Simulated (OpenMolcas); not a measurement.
**Re³⁺ among point charges: CASSCF and CASPT2 levels and susceptibility**

How does a field of 6 point charges split the states of Re³⁺, and what χT follows?

The numbers are computed with OpenMolcas 26.06 (state-averaged CASSCF and CASPT2, spin-orbit coupling by RASSI with atomic mean-field integrals), except any that are marked as measured or tabulated.

## (1) Starting point

- Species: Re³⁺ (rhenium, Z = 75, 72 electrons)
- Basis: ANO-RCC-VDZP [7s6p4d2f1g], 68 functions
- Scalar Hamiltonian: DKH2, point nucleus
- Inactive shells: 1s 2s 2p 3s 3p 3d 4s 4p 4d 4f 5s 5p
- Active space: 4 electrons in 5 orbitals (5d)
- Some configurations of this space: 5d⁴
- Orbitals: optimised for each spin and parity, averaged over all roots

The outer shells:

5d4
```
5d [↑ ][↑ ][↑ ][↑ ][  ]
```

The ion sits among 6 point charges of -1.7 e arranged as an octahedron (Oh), 2.19 Å from the ion.

Each step is its own input file, run in one work folder so that later steps find the files of earlier ones. Labels, J, g values, rates, χT and fits are worked out afterwards by a script from the matrices that RASSI stores. The input lists half of the charges; inversion (Group=XYZ) makes the rest.

## (2) One- and two-electron integrals

Contents of a.inp:

```
&GATEWAY
Coord
1

Re 0.0 0.0 0.0
Basis=ANO-RCC-VDZP
Group=XYZ
NoMove
AngMom=0.0 0.0 0.0
AMFI
XField
3 Angstrom 0
2.190000 0.000000 0.000000 -1.700000
0.000000 2.190000 0.000000 -1.700000
0.000000 0.000000 2.190000 -1.700000
&SEWARD
```

Command:

```console
$ OMP_NUM_THREADS=1 MOLCAS_MEM=1689 MOLCAS_PROJECT=a pymolcas a.inp > a.log
```

The log of the run:

```text
Basis set label: RE.ANO-RCC...7S6P4D2F1G.

      Electronic valence basis set:
      ------------------
      Associated Effective Charge  75.000000 au
      Associated Actual Charge     75.000000 au
      Nuclear Model: Point charge

      Shell  nPrim  nBasis  Cartesian Spherical Contaminant
         s      24       7        X
         p      21       6        X
         d      15       4                 X
         f      11       2                 X
         g       4       1                 X
                  Relativistic Douglas-Kroll-Hess integrals:
                    - DKH order of Hamiltonian: 2
                    - DKH order of Properties : 0
                  Atomic mean-field integrals
```

## (3) Reference wave functions, quintets of even parity, 5 roots

Contents of a.inp:

```
&RASSCF
FileOrb=start.orb
Symmetry=1
Spin=5
nActEl=4 0 0
Inactive=15 19
Ras2=5 0
CIRoot=5 5 1
SDav=5
CIMx=300
Iter=120 100
PrWF=0.3
OrbListing=Nothing
MaxOrb=0
>>> COPY $Project.JobIph JOB001
```

Command:

```console
$ OMP_NUM_THREADS=1 MOLCAS_MEM=1689 MOLCAS_PROJECT=a pymolcas a.inp > a.log
```

start.orb holds the contracted functions of the basis, ordered by shell, or the orbitals of the step before.

The log of the run, shortened:

```text
[...]
      Number of active orbitals                  5
[...]
      Spin quantum number                      2.0
[...]
      Active orbitals                            5   0
[...]
      Number of CSFs                             5
      Number of root(s) required                 5
[...]
      Convergence after  9 iterations
[...]
      Natural orbitals and occupation numbers for root  1
      sym 1:   1.000000   1.000000  -0.000000   1.000000   1.000000
      Natural orbitals and occupation numbers for root  2
      sym 1:   1.000000   1.000000   1.000000   1.000000  -0.000000
      Natural orbitals and occupation numbers for root  3
      sym 1:   1.000000   0.000000   1.000000   1.000000   1.000000
::    RASSCF root number  1 Total energy: -16682.20798209
::    RASSCF root number  2 Total energy: -16682.20798209
::    RASSCF root number  3 Total energy: -16682.16516897
::    RASSCF root number  4 Total energy: -16682.16516897
::    RASSCF root number  5 Total energy: -16682.16516897
```

## (4) CASSCF: triplets of even parity, 45 roots

Contents of a.inp:

```
&RASSCF
FileOrb=start.orb
Symmetry=1
Spin=3
nActEl=4 0 0
Inactive=15 19
Ras2=5 0
CIRoot=45 45 1
SDav=45
CIMx=300
Iter=120 100
PrWF=0.3
OrbListing=Nothing
MaxOrb=0
>>> COPY $Project.JobIph JOB002
```

Command:

```console
$ OMP_NUM_THREADS=1 MOLCAS_MEM=1689 MOLCAS_PROJECT=a pymolcas a.inp > a.log
```

The log of the run, shortened:

```text
[...]
      Number of active orbitals                  5
[...]
      Spin quantum number                      1.0
[...]
      Active orbitals                            5   0
[...]
      Number of CSFs                            45
      Number of root(s) required                45
[...]
      Convergence after  8 iterations
[...]
      Natural orbitals and occupation numbers for root  1
      sym 1:   0.985821   1.012263   0.056241   1.923364   0.022311
      Natural orbitals and occupation numbers for root  2
      sym 1:   1.923980   1.011191   0.054801   0.986865   0.023163
      Natural orbitals and occupation numbers for root  3
      sym 1:   0.999197   1.910382   0.024063   1.000634   0.065725
::    RASSCF root number  1 Total energy: -16682.16878848
::    RASSCF root number  2 Total energy: -16682.16878848
::    RASSCF root number  3 Total energy: -16682.16878848
[...]
::    RASSCF root number 27 Total energy: -16682.06823442
::    RASSCF root number 28 Total energy: -16682.06823442
::    RASSCF root number 29 Total energy: -16682.06823442
::    RASSCF root number 30 Total energy: -16682.06442343
```

## (5) Reference wave functions, singlets of even parity, 50 roots

Contents of a.inp:

```
&RASSCF
FileOrb=start.orb
Symmetry=1
Spin=1
nActEl=4 0 0
Inactive=15 19
Ras2=5 0
CIRoot=50 50 1
SDav=50
CIMx=300
Iter=120 100
PrWF=0.3
OrbListing=Nothing
MaxOrb=0
>>> COPY $Project.JobIph JOB003
```

Command:

```console
$ OMP_NUM_THREADS=1 MOLCAS_MEM=1689 MOLCAS_PROJECT=a pymolcas a.inp > a.log
```

The log of the run, shortened:

```text
[...]
      Number of active orbitals                  5
[...]
      Spin quantum number                      0.0
[...]
      Active orbitals                            5   0
[...]
      Number of CSFs                            50
      Number of root(s) required                50
[...]
      Convergence after  7 iterations
[...]
      Natural orbitals and occupation numbers for root  1
      sym 1:   0.976847   1.019075   0.094705   1.864045   0.045328
      Natural orbitals and occupation numbers for root  2
      sym 1:   1.863988   1.018563   0.094733   0.977342   0.045374
      Natural orbitals and occupation numbers for root  3
      sym 1:   0.999231   1.851762   0.052978   0.996235   0.099793
::    RASSCF root number  1 Total energy: -16682.13136628
::    RASSCF root number  2 Total energy: -16682.13136628
::    RASSCF root number  3 Total energy: -16682.13136628
[...]
::    RASSCF root number 27 Total energy: -16682.03327885
::    RASSCF root number 28 Total energy: -16682.02281111
::    RASSCF root number 29 Total energy: -16682.01412975
::    RASSCF root number 30 Total energy: -16682.01412975
```

## (6) State interaction with spin-orbit coupling

Contents of a.inp:

```
&RASSI
NrOfJobIphs=3 5 45 50
1 2 3 4 5
1 2 3 4 5 6 7 8 9 10 11 12 13 14 15 16 17 18 19 20 21 22 23 24 25 26 27
28 29 30 31 32 33 34 35 36 37 38 39 40 41 42 43 44 45
1 2 3 4 5 6 7 8 9 10 11 12 13 14 15 16 17 18 19 20 21 22 23 24 25 26 27
28 29 30 31 32 33 34 35 36 37 38 39 40 41 42 43 44 45 46 47 48 49 50
IphNames
JOB001
JOB002
JOB003
EJob
SpinOrbit
DIPRint=1.0
SOCoupling=1000.0
Subsets=2
Property=9
'ANGMOM' 1 'ANGMOM' 2 'ANGMOM' 3 'MLTPL  1' 1 'MLTPL  1' 2 'MLTPL  1' 3
'AMFI' 1 'AMFI' 2 'AMFI' 3
SOProperty=3
'ANGMOM' 1 'ANGMOM' 2 'ANGMOM' 3
```

The log of the run, shortened:

```text
SPIN-FREE ENERGIES:
  (Shifted by EMIN (a.u.) =     -16682.2079820941)
 SF State       Relative EMIN(au)   Rel lowest level(eV)    D:o, cm**(-1)      L_eff
     1             0.0000000000        0.0000000000              0.0000         2.0
     2             0.0000000000        0.0000000000              0.0000         2.0
     6             0.0391936111        1.0665124911           8602.0034         4.0
     7             0.0391936111        1.0665124911           8602.0034         4.0
     8             0.0391936111        1.0665124911           8602.0034         4.0
     3             0.0428131214        1.1650043819           9396.3940         2.0
     4             0.0428131214        1.1650043819           9396.3940         2.0
     5             0.0428131214        1.1650043819           9396.3940         2.0
     9             0.0739843901        2.0132178141          16237.6967         4.9
    10             0.0739843901        2.0132178141          16237.6967         4.9
[...]
Eigenvalues of complex Hamiltonian:
   -----------------------------------
  (Shifted by EMIN (a.u.) =     -16682.2079820941)
 SO State       Relative EMIN(au)   Rel lowest level(eV)    D:o, cm**(-1)     J-value
     1            -0.0349596501        0.0000000000              0.0000         1.3
     2            -0.0213993715        0.3689939787           2976.1371         1.5
     3            -0.0213993715        0.3689939787           2976.1371         1.7
     4            -0.0213993715        0.3689939788           2976.1371         1.7
     5            -0.0125240108        0.6105048467           4924.0537         2.0
     6            -0.0125240108        0.6105048467           4924.0537         1.9
     7            -0.0093042512        0.6981189672           5630.7092         2.2
     8            -0.0093042512        0.6981189672           5630.7092         2.1
     9            -0.0093042512        0.6981189672           5630.7092         2.2
    10            -0.0054003842        0.8043486015           6487.5090         2.4
    11             0.0208038610        1.5174024394          12238.6760         2.8
[...]
```

These steps took 26 s in all on 1 thread, shared host.

States without spin-orbit coupling:

```csv
state,degeneracy,E (cm-1),free-ion L (%)
5E,2,0,D (100)
3T1,3,8602,H (46)
5T2,3,9396,D (100)
3E,2,16238,H (90)
3T1,3,16744,H (45)
1T2,3,16815,G (52)
3T2,3,17387,F (53)
1E,2,17686,I (71)
3A2,1,19033,F (100)
3A1,1,19136,G (100)
3E,2,22159,G (61)
1A1,1,22230,G (41)
1A2,1,24272,I (95)
1T2,3,24397,I (61)
3T1,3,24531,H (55)
1T1,3,25927,I (47)
3T2,3,26045,H (46)
3T1,3,27010,F (38)
1E,2,28798,D (56)
3E,2,30535,D (62)
3T2,3,30671,D (36)
3T2,3,31507,D (44)
1T2,3,33416,I (88)
3T1,3,33685,P (42)
```

With spin-orbit coupling:

| E (cm-1) | Degeneracy | Label | 2S+1 |
| --- | --- | --- | --- |
| 0.0 | 1 | A1 | 5 |
| 2976 | 3 | T1 | 5 |
| 4924 | 2 | E | 5 |
| 5631 | 3 | T2 | 5 |
| 6488 | 1 | A2 | 5 |
| 12239 | 3 | T2 | 3 |
| 12442 | 1 | A1 | 3 |
| 12978 | 3 | T1 | 5 |
| 13525 | 2 | E | 3 |
| 13919 | 1 | A1 | 5 |
| 14648 | 3 | T2 | 5 |
| 14911 | 3 | T1 | 5 |
| 15640 | 3 | T1 | 3 |
| 16015 | 2 | E | 3 |
| 16422 | 3 | T2 | 5 |
| 20619 | 3 | T2 | 3 |
| 20984 | 3 | T1 | 3 |
| 22164 | 2 | E | 1 |
| 22833 | 3 | T1 | 3 |
| 22894 | 3 | T2 | 3 |
| 23065 | 1 | A1 | 3 |
| 24560 | 3 | T1 | 3 |
| 25014 | 3 | T2 | 3 |
| 25225 | 2 | E | 3 |

The table of states holds 24 of 43 computed; the rest, higher up, is left out.

Powder χT (cm³ K/mol): 0.00 at 2 K, 0.00 at 5 K, 0.01 at 10 K, 0.01 at 20 K, 0.03 at 50 K, 0.05 at 100 K, 0.08 at 150 K, 0.11 at 200 K, 0.13 at 250 K, 0.16 at 300 K.

A ligand-field fit to the states below 45000 cm-1 gives 10Dq = 9838 cm-1, B = 772 cm-1 and C = 3127 cm-1 (C/B = 4.05), with a deviation of 180 cm-1.

[end of part 1 of 2]
